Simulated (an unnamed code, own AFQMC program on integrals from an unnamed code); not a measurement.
# GeNH (triplet): AFQMC on the coupled-cluster ladder at distance Ge1–N2 = 1.746 Å, cc-pVDZ

How near does AFQMC come to the top of the ladder for GeNH (triplet)?

Method: cc-pVDZ, frozen cores; program: unnamed code, Gaussian basis, and an in-house AFQMC program on its integrals; all values are calculated.

The runs, in order: PBE (unrestricted); r2SCAN (unrestricted); PBE0 (unrestricted); B3LYP (unrestricted); wB97M-V (unrestricted); B2PLYP (unrestricted); CCSD(T) on UHF; CCSDT(Q) on UHF; Phaseless AFQMC, CISD trial on UHF; Phaseless AFQMC, single-determinant trial on UHF.

4 further runs of the same task are left out: 4 that didn't finish.

## Step 1: The geometry

The geometry derives from a PBE0/def2-TZVP stationary point (not a proven minimum). One bond is set to the value named and the two fragments are kept rigid. No spin-orbit coupling is included. The filled d shell of Ge may be among the frozen orbitals whatever the setting's name suggests; the logs give the count.

3 atoms, charge 0, spin multiplicity 3.

Atoms are counted from 1 here; the program's logs count them from 0.

Bond lengths: Ge1–N2 1.746 Å, Ge1–H3 1.601 Å. Angles: N2–Ge1–H3 92.9°.

Coordinates:

```
Ge    0.0000   -0.0283    0.2772
N     0.0000    0.0341   -1.4676
H     0.0000    1.5670    0.4142
```

## Step 2: PBE (unrestricted)

in.yaml reads:

```yaml
crystal:
  periodic: [false, false, false]
  atoms:
    - {symbol: Ge, position_ang: [0.000000, -0.028312, 0.277248]}
    - {symbol: N, position_ang: [0.000000, 0.034065, -1.467637]}
    - {symbol: H, position_ang: [0.000000, 1.566981, 0.414152]}
basis:
  gaussian: {orbitals: cc-pVDZ}
magnetization: {spin_polarized: true, initial_magnetization: 2}
hamiltonian: {xc: {name: PBE}}
output: {orbitals: {seedname: orbitals}}
```

Launch:

```bash
$ dft run in.yaml --threads 1 --pin off --events-out ev --progress --plain --max-ram 1382MiB
```

Standard output:

```text
Functional definition: PBE
  name "PBE"
  cite "Perdew, Burke & Ernzerhof, Phys. Rev. Lett. 77, 3865 (1996) doi:10.1103/PhysRevLett.77.3865"
  parent pbe
  parameter kappa = 0.804
  parameter beta = 0.06672455060314922
  exchange = pbe_x(kappa = kappa, mu = beta*pi^2/3)
  correlation = pbe_c(beta = beta)
507 factors; integrals over basis functions are off by at most 1.1e-3 eV
mean field evaluation 1: about -58000.3399 eV, gradient 4.0e1 eV
mean field evaluation 2: about -57900.0143 eV, gradient 1.0e2 eV
mean field evaluation 4: about -58007.9587 eV, gradient 1.1e1 eV
mean field evaluation 8: about -58008.9198 eV, gradient 1.2e-1 eV
mean field evaluation 16: about -58008.9197 eV, gradient 1.0e-4 eV
mean field evaluation 32: about -58008.9197 eV, gradient 2.3e-5 eV
mean field -58008.91966781 eV, -2131.7884779341 hartree, gradient 1.6e-6 eV, S^2 2.023357; 5 other end points of the search recorded, 0 dependent functions left out
reference -58008.91969159 eV, -2131.7884788080 hartree; 21, 19 occupied and 25, 27 virtual orbitals, 507 factors
Total energy: -58008.91969159 eV, -2131.7884788080 hartree
```

Run time: 1.7 s. Hardware: 1 thread of Intel Xeon 6975P-C (Granite Rapids), shared host.

From the report: ⟨S²⟩ of the determinant 2.023 (pure triplet: 2.00).

## Step 3: r2SCAN (unrestricted)

in.yaml, as its differences from that of step 2:

```diff
@@ -9,3 +9,2 @@
 magnetization: {spin_polarized: true, initial_magnetization: 2}
-hamiltonian: {xc: {name: PBE}}
-output: {orbitals: {seedname: orbitals}}
+hamiltonian: {xc: {name: r2SCAN}}
```

Same command.

Standard output:

```text
Functional definition: r2SCAN
  name "r2SCAN"
  cite "Furness, Kaplan, Ning, Perdew & Sun, J. Phys. Chem. Lett. 11, 8208 (2020) doi:10.1021/acs.jpclett.0c02405"
  cite "Furness, Kaplan, Ning, Perdew & Sun, J. Phys. Chem. Lett. 11, 9248 (2020) doi:10.1021/acs.jpclett.0c03077"
  parent r2scan
  parameter k0 = 0.174
  parameter k1 = 0.065
  parameter a1 = 4.9479
  exchange = r2scan_x(k0 = k0, k1 = k1, a1 = a1)
  correlation = r2scan_c
507 factors; integrals over basis functions are off by at most 1.1e-3 eV
mean field evaluation 1: about -58010.9747 eV, gradient 3.6e1 eV
mean field evaluation 2: about -57927.8104 eV, gradient 9.5e1 eV
mean field evaluation 4: about -58017.7128 eV, gradient 7.1e0 eV
mean field evaluation 8: about -58018.0914 eV, gradient 1.6e-1 eV
mean field evaluation 16: about -58018.0933 eV, gradient 7.3e-4 eV
mean field evaluation 32: about -58017.8622 eV, gradient 1.1e-2 eV
mean field -58018.09334087 eV, -2132.1256042009 hartree, gradient 1.5e-6 eV, S^2 2.077875; 4 other end points of the search recorded, 0 dependent functions left out
reference -58018.09334897 eV, -2132.1256044987 hartree; 21, 19 occupied and 25, 27 virtual orbitals, 507 factors
Total energy: -58018.09334897 eV, -2132.1256044987 hartree
```

It took 3.7 s on 1 thread of Intel Xeon 6975P-C (Granite Rapids), shared host.

From the report: ⟨S²⟩ of the determinant 2.078 (pure triplet: 2.00).

## Step 4: PBE0 (unrestricted)

in.yaml, as its differences from that of step 3:

```diff
@@ -9,2 +9,3 @@
 magnetization: {spin_polarized: true, initial_magnetization: 2}
-hamiltonian: {xc: {name: r2SCAN}}
+hamiltonian: {xc: {name: PBE0}}
+output: {orbitals: {seedname: orbitals}}
```

The command is unchanged.

Standard output:

```text
Functional definition: PBE0
  name "PBE0"
  cite "Adamo & Barone, J. Chem. Phys. 110, 6158 (1999) doi:10.1063/1.478522"
  cite "Perdew, Burke & Ernzerhof, Phys. Rev. Lett. 77, 3865 (1996) doi:10.1103/PhysRevLett.77.3865"
  parent pbe
  parameter a = 0.25
  parameter kappa = 0.804
  parameter beta = 0.06672455060314922
  exchange = (1 - a)*pbe_x(kappa = kappa, mu = beta*pi^2/3) + a*exact_x
  correlation = pbe_c(beta = beta)
507 factors; integrals over basis functions are off by at most 1.1e-3 eV
mean field evaluation 1: about -58004.2953 eV, gradient 3.2e1 eV
mean field evaluation 2: about -57952.6210 eV, gradient 8.6e1 eV
mean field evaluation 4: about -58010.0530 eV, gradient 3.5e0 eV
mean field evaluation 8: about -58010.1701 eV, gradient 7.5e-1 eV
mean field evaluation 16: about -58010.1808 eV, gradient 6.9e-3 eV
mean field evaluation 32: about -58010.1876 eV, gradient 1.3e-1 eV
mean field evaluation 64: about -58010.0305 eV, gradient 1.9e0 eV
mean field -58010.18782604 eV, -2131.8350818894 hartree, gradient 9.9e-6 eV, S^2 2.065280; 6 other end points of the search recorded, 0 dependent functions left out
reference -58010.18784410 eV, -2131.8350825529 hartree; 21, 19 occupied and 25, 27 virtual orbitals, 507 factors
Total energy: -58010.18784410 eV, -2131.8350825529 hartree
```

Wall time 3.1 s (1 thread of Intel Xeon 6975P-C (Granite Rapids), shared host).

From the report: ⟨S²⟩ of the determinant 2.065 (pure triplet: 2.00).

## Step 5: B3LYP (unrestricted)

in.yaml, as its differences from that of step 4:

```diff
@@ -9,3 +9,2 @@
 magnetization: {spin_polarized: true, initial_magnetization: 2}
-hamiltonian: {xc: {name: PBE0}}
-output: {orbitals: {seedname: orbitals}}
+hamiltonian: {xc: {name: B3LYP}}
```

Launched as before.

Standard output:

```text
Functional definition: B3LYP
  name "B3LYP"
  cite "Stephens, Devlin, Chabalowski & Frisch, J. Phys. Chem. 98, 11623 (1994) doi:10.1021/j100096a001"
  cite "Becke, Phys. Rev. A 38, 3098 (1988) doi:10.1103/PhysRevA.38.3098"
  cite "Lee, Yang & Parr, Phys. Rev. B 37, 785 (1988) doi:10.1103/PhysRevB.37.785"
  cite "Vosko, Wilk & Nusair, Can. J. Phys. 58, 1200 (1980) doi:10.1139/p80-159"
  parameter a0 = 0.2
  parameter ax = 0.72
  parameter ac = 0.81
  exchange = (1 - a0 - ax)*slater_x + ax*b88_x + a0*exact_x
  correlation = (1 - ac)*vwn_rpa_c + ac*lyp_c
507 factors; integrals over basis functions are off by at most 1.1e-3 eV
mean field evaluation 1: about -58013.5345 eV, gradient 3.5e1 eV
mean field evaluation 2: about -57945.3509 eV, gradient 9.3e1 eV
mean field evaluation 4: about -58020.2302 eV, gradient 4.7e0 eV
mean field evaluation 8: about -58020.4199 eV, gradient 1.6e-1 eV
mean field evaluation 16: about -58020.4208 eV, gradient 1.2e-3 eV
mean field evaluation 32: about -58020.4211 eV, gradient 2.1e-2 eV
mean field -58020.42109330 eV, -2132.2111475250 hartree, gradient 2.1e-6 eV, S^2 2.046757; 4 other end points of the search recorded, 0 dependent functions left out
reference -58020.42126280 eV, -2132.2111537537 hartree; 21, 19 occupied and 25, 27 virtual orbitals, 507 factors
Total energy: -58020.42126280 eV, -2132.2111537537 hartree
```

Wall time 3 s (1 thread of Intel Xeon 6975P-C (Granite Rapids), shared host).

From the report: ⟨S²⟩ of the determinant 2.047 (pure triplet: 2.00).

## Step 6: wB97M-V (unrestricted)

in.yaml, as its differences from that of step 5:

```diff
@@ -9,2 +9,3 @@
 magnetization: {spin_polarized: true, initial_magnetization: 2}
-hamiltonian: {xc: {name: B3LYP}}
+hamiltonian: {xc: {name: wB97M-V}}
+output: {orbitals: {seedname: orbitals}}
```

The command is unchanged.

Standard output:

```text
Functional definition: wB97M-V
  name "wB97M-V"
  cite "Mardirossian & Head-Gordon, J. Chem. Phys. 144, 214110 (2016) doi:10.1063/1.4952647"
  cite "Becke, J. Chem. Phys. 107, 8554 (1997) doi:10.1063/1.475007"
  cite "Vydrov & Van Voorhis, J. Chem. Phys. 133, 244103 (2010) doi:10.1063/1.3521275"
  # Of w^i u^j: cxij and so on, Table III.
  parameter omega = 0.3/bohr
  parameter cx = 0.15
  parameter cx01 = 1.007
  parameter cx10 = 0.259
  parameter css00 = 0.443
  parameter css04 = -1.437
  parameter css10 = -4.535
  parameter css20 = -3.390
  parameter css43 = 4.278
  parameter cos00 = 1.000
  parameter cos10 = 1.358
  parameter cos20 = 2.924
  parameter cos21 = -8.812
  parameter cos60 = -1.390
  parameter cos61 = 9.142
  parameter b = 6.0
  parameter c = 0.01
  gx(w, u) = 1 - cx + cx01*u + cx10*w
  gss(w, u) = css00 + css04*u^4 + css10*w + css20*w^2 + css43*w^4*u^3
  gos(w, u) = cos00 + cos10*w + (cos20 + cos21*u)*w^2 + (cos60 + cos61*u)*w^6
  exchange = spin_sum(e_x_unif_sr(omega)*gx(b97_w, b97_u_x)) + cx*exact_x_sr(omega) + exact_x_lr(omega)
  correlation = spin_sum(e_c_pw_mod_same_spin*gss(b97_w, b97_u_same))
      + integral(e_c_pw_mod_opposite_spin*gos(b97_w_opposite, b97_u_opposite)) + vv10(b, c)
507 factors; integrals over basis functions are off by at most 1.1e-3 eV
132 factors; integrals over basis functions are off by at most 5.1e-6 eV
mean field evaluation 1: about -58010.8042 eV, gradient 2.8e1 eV
mean field evaluation 2: about -58000.8679 eV, gradient 5.1e1 eV
mean field evaluation 4: about -58015.2732 eV, gradient 1.1e0 eV
mean field evaluation 8: about -58015.3340 eV, gradient 1.6e-1 eV
mean field evaluation 16: about -58015.3361 eV, gradient 4.6e-3 eV
mean field evaluation 32: about -58015.3720 eV, gradient 1.0e0 eV
mean field evaluation 64: about -58015.2345 eV, gradient 2.0e0 eV
mean field -58015.38509214 eV, -2132.0260778956 hartree, gradient 3.8e-6 eV, S^2 2.057197; 6 other end points of the search recorded, 0 dependent functions left out
reference -58015.38512034 eV, -2132.0260789319 hartree; 21, 19 occupied and 25, 27 virtual orbitals, 507 factors
Total energy: -58015.38512034 eV, -2132.0260789319 hartree
```

It took 11 s on 1 thread of Intel Xeon 6975P-C (Granite Rapids), shared host.

From the report: ⟨S²⟩ of the determinant 2.057 (pure triplet: 2.00).

## Step 7: B2PLYP (unrestricted)

in.yaml, as its differences from that of step 6:

```diff
@@ -9,3 +9,3 @@
 magnetization: {spin_polarized: true, initial_magnetization: 2}
-hamiltonian: {xc: {name: wB97M-V}}
-output: {orbitals: {seedname: orbitals}}
+hamiltonian: {xc: {name: B2PLYP}}
+correlation: {electrons: outside_noble_gas}
```

Same command.

Standard output:

```text
Functional definition: B2PLYP
  name "B2PLYP"
  cite "Grimme, J. Chem. Phys. 124, 034108 (2006) doi:10.1063/1.2148954"
  cite "Becke, Phys. Rev. A 38, 3098 (1988) doi:10.1103/PhysRevA.38.3098"
  cite "Lee, Yang & Parr, Phys. Rev. B 37, 785 (1988) doi:10.1103/PhysRevB.37.785"
  parameter a = 0.53
  parameter c = 0.27
  exchange = (1 - a)*b88_x + a*exact_x
  correlation = (1 - c)*lyp_c + c*(mp2_os + mp2_ss)
507 factors; integrals over basis functions are off by at most 1.1e-3 eV
mean field evaluation 1: about -58000.0025 eV, gradient 2.7e1 eV
mean field evaluation 2: about -58000.0047 eV, gradient 2.7e1 eV
mean field evaluation 4: about -58004.1891 eV, gradient 2.2e0 eV
mean field evaluation 8: about -58004.3810 eV, gradient 2.7e-1 eV
mean field evaluation 16: about -58004.3849 eV, gradient 3.3e-3 eV
mean field evaluation 32: about -58004.4124 eV, gradient 5.3e-1 eV
mean field evaluation 64: about -58004.5471 eV, gradient 8.2e-2 eV
mean field -58004.54890881 eV, -2131.6278555033 hartree, gradient 2.4e-6 eV, S^2 2.070746; 6 other end points of the search recorded, 0 dependent functions left out
15 core orbitals not correlated: weight in the atoms' cores, before any rotation towards them, 0.995 or more for the frozen orbitals, at most 0.006 for the correlated occupied ones
reference -58004.54902006 eV, -2131.6278595916 hartree; 6, 4 occupied and 25, 27 virtual orbitals, 507 factors
second order -6.11327394 eV of doubles, -0.00000000 eV of singles
Total energy: -58006.19960402 eV, -2131.6885174334 hartree
```

Run time: 3 s. Hardware: 1 thread of Intel Xeon 6975P-C (Granite Rapids), shared host.

From the report: ⟨S²⟩ of the determinant 2.071 (pure triplet: 2.00).

## Step 8: CCSD(T) on UHF

in.yaml, as its differences from that of step 7:

```diff
@@ -9,3 +9,2 @@
 magnetization: {spin_polarized: true, initial_magnetization: 2}
-hamiltonian: {xc: {name: B2PLYP}}
-correlation: {electrons: outside_noble_gas}
+correlation: {method: ccsd_t, electrons: outside_noble_gas, hamiltonian_folder: ham}
```

The command is unchanged.

Standard output:

```text
Functional definition: HF
  name "HF"
  cite "Fock, Z. Phys. 61, 126 (1930) doi:10.1007/BF01340294"
  parent pbe
  exchange = exact_x
  correlation = 0
507 factors; integrals over basis functions are off by at most 1.1e-3 eV
mean field evaluation 1: about -57963.6149 eV, gradient 1.9e1 eV
mean field evaluation 2: about -57963.6183 eV, gradient 1.9e1 eV
mean field evaluation 4: about -57966.2710 eV, gradient 3.0e0 eV
mean field evaluation 8: about -57966.7261 eV, gradient 3.9e-1 eV
mean field evaluation 16: about -57966.7357 eV, gradient 3.6e-2 eV
mean field evaluation 32: about -57966.7360 eV, gradient 1.9e-5 eV
mean field evaluation 64: about -57966.7360 eV, gradient 3.6e-4 eV
mean field evaluation 96: about -57966.9068 eV, gradient 5.0e0 eV
mean field evaluation 128: about -57964.1067 eV, gradient 4.6e-4 eV
mean field evaluation 160: about -57966.7359 eV, gradient 3.0e-2 eV
mean field evaluation 192: about -57967.0864 eV, gradient 1.4e0 eV
mean field evaluation 224: about -57967.1263 eV, gradient 4.1e-1 eV
mean field evaluation 256: about -57964.3851 eV, gradient 6.9e0 eV
mean field evaluation 288: about -57966.0119 eV, gradient 3.3e-2 eV
mean field evaluation 320: about -57964.9447 eV, gradient 1.2e-3 eV
mean field evaluation 352: about -57967.1231 eV, gradient 3.4e-1 eV
mean field evaluation 384: about -57964.2655 eV, gradient 5.5e-1 eV
mean field evaluation 416: about -57964.2430 eV, gradient 2.0e-1 eV
mean field evaluation 448: about -57963.8034 eV, gradient 3.2e0 eV
mean field evaluation 480: about -57964.9448 eV, gradient 4.6e-2 eV
mean field evaluation 512: about -57962.7713 eV, gradient 8.0e-3 eV
mean field evaluation 544: about -57963.0755 eV, gradient 1.4e-2 eV
mean field evaluation 576: about -57963.9013 eV, gradient 4.1e0 eV
mean field evaluation 608: about -57963.3585 eV, gradient 1.1e-2 eV
mean field evaluation 640: about -57967.1253 eV, gradient 4.0e-4 eV
mean field evaluation 672: about -57965.9697 eV, gradient 6.2e-1 eV
mean field evaluation 704: about -57964.9446 eV, gradient 3.2e-2 eV
mean field evaluation 736: about -57964.8709 eV, gradient 8.0e-1 eV
mean field evaluation 768: about -57966.0091 eV, gradient 1.4e-1 eV
mean field evaluation 800: about -57966.7360 eV, gradient 4.4e-3 eV
mean field evaluation 832: about -57964.9447 eV, gradient 1.1e-2 eV
mean field evaluation 864: about -57966.6850 eV, gradient 2.0e0 eV
mean field evaluation 896: about -57965.2205 eV, gradient 3.8e0 eV
mean field evaluation 928: about -57966.0677 eV, gradient 1.6e0 eV
mean field evaluation 960: about -57962.4588 eV, gradient 1.4e1 eV
mean field evaluation 992: about -57961.8410 eV, gradient 6.9e0 eV
mean field evaluation 1024: about -57964.2987 eV, gradient 8.0e0 eV
mean field evaluation 1056: about -57962.9937 eV, gradient 2.2e-1 eV
mean field evaluation 1088: about -57963.0360 eV, gradient 2.1e-3 eV
mean field evaluation 1120: about -57965.6734 eV, gradient 2.6e0 eV
mean field evaluation 1152: about -57964.2621 eV, gradient 4.6e-1 eV
mean field evaluation 1184: about -57964.9841 eV, gradient 5.3e-4 eV
mean field -57967.17174107 eV, -2130.2542699242 hartree, gradient 2.0e-6 eV, S^2 2.237104; 17 other end points of the search recorded, 0 dependent functions left out
determinant -57967.17174107 eV, -2130.2542699242 hartree, with singles and doubles -57972.79310110 eV, -2130.4608510948 hartree
determinant -57967.12529206 eV, -2130.2525629546 hartree, with singles and doubles -57972.78834170 eV, -2130.4606761902 hartree
determinant -57966.73599576 eV, -2130.2382565793 hartree, with singles and doubles -57972.84570076 eV, -2130.4627840966 hartree
determinant -57966.01217041 eV, -2130.2116564883 hartree, with singles and doubles -57972.60188342 eV, -2130.4538239749 hartree
determinant -57965.98885328 eV, -2130.2107995998 hartree, with singles and doubles -57972.74211117 eV, -2130.4589772494 hartree
determinant -57964.98405872 eV, -2130.1738740806 hartree, with singles and doubles -57970.38875919 eV, -2130.3724931594 hartree
determinant -57964.94470128 eV, -2130.1724277213 hartree, with singles and doubles -57970.47825453 eV, -2130.3757820525 hartree
determinant -57964.10666924 eV, -2130.1416306120 hartree, with singles and doubles -57969.74011149 eV, -2130.3486557963 hartree
determinant -57967.17174107 eV, -2130.2542699242 hartree, with singles and doubles -57972.83266280 eV, -2130.4623049607 hartree
determinant -57967.12529206 eV, -2130.2525629546 hartree, with singles and doubles -57972.79377740 eV, -2130.4608759484 hartree
determinant -57966.73599576 eV, -2130.2382565793 hartree, with singles and doubles -57972.86406523 eV, -2130.4634589785 hartree
determinant -57966.01217041 eV, -2130.2116564883 hartree, with singles and doubles -57972.73658467 eV, -2130.4587741543 hartree
determinant -57965.98885328 eV, -2130.2107995998 hartree, with singles and doubles -57972.78820977 eV, -2130.4606713418 hartree
15 core orbitals not correlated: weight in the atoms' cores, before any rotation towards them, 0.993 or more for the frozen orbitals, at most 0.006 for the correlated occupied ones
reference -57966.73599576 eV, -2130.2382565793 hartree; 6, 4 occupied and 25, 27 virtual orbitals, 507 factors
second order -4.95354610 eV of doubles, -0.00000000 eV of singles
cycle   1  -6.12806758 eV  change    1.9e-6 eV  update   2.2e-6
perturbative correction -0.25420771 eV, -0.0093419612 hartree
Total energy: -57973.11827105 eV, -2130.4728008703 hartree
```

Wall time 12 s (1 thread of Intel Xeon 6975P-C (Granite Rapids), shared host).

From the report: ⟨S²⟩ of the determinant 2.338 (pure triplet: 2.00); correlation -6.3823 eV; T1 0.067; largest double amplitude 0.11.

This run also writes the integrals to the folder ham.

(Part 1 of 2 ends here.)
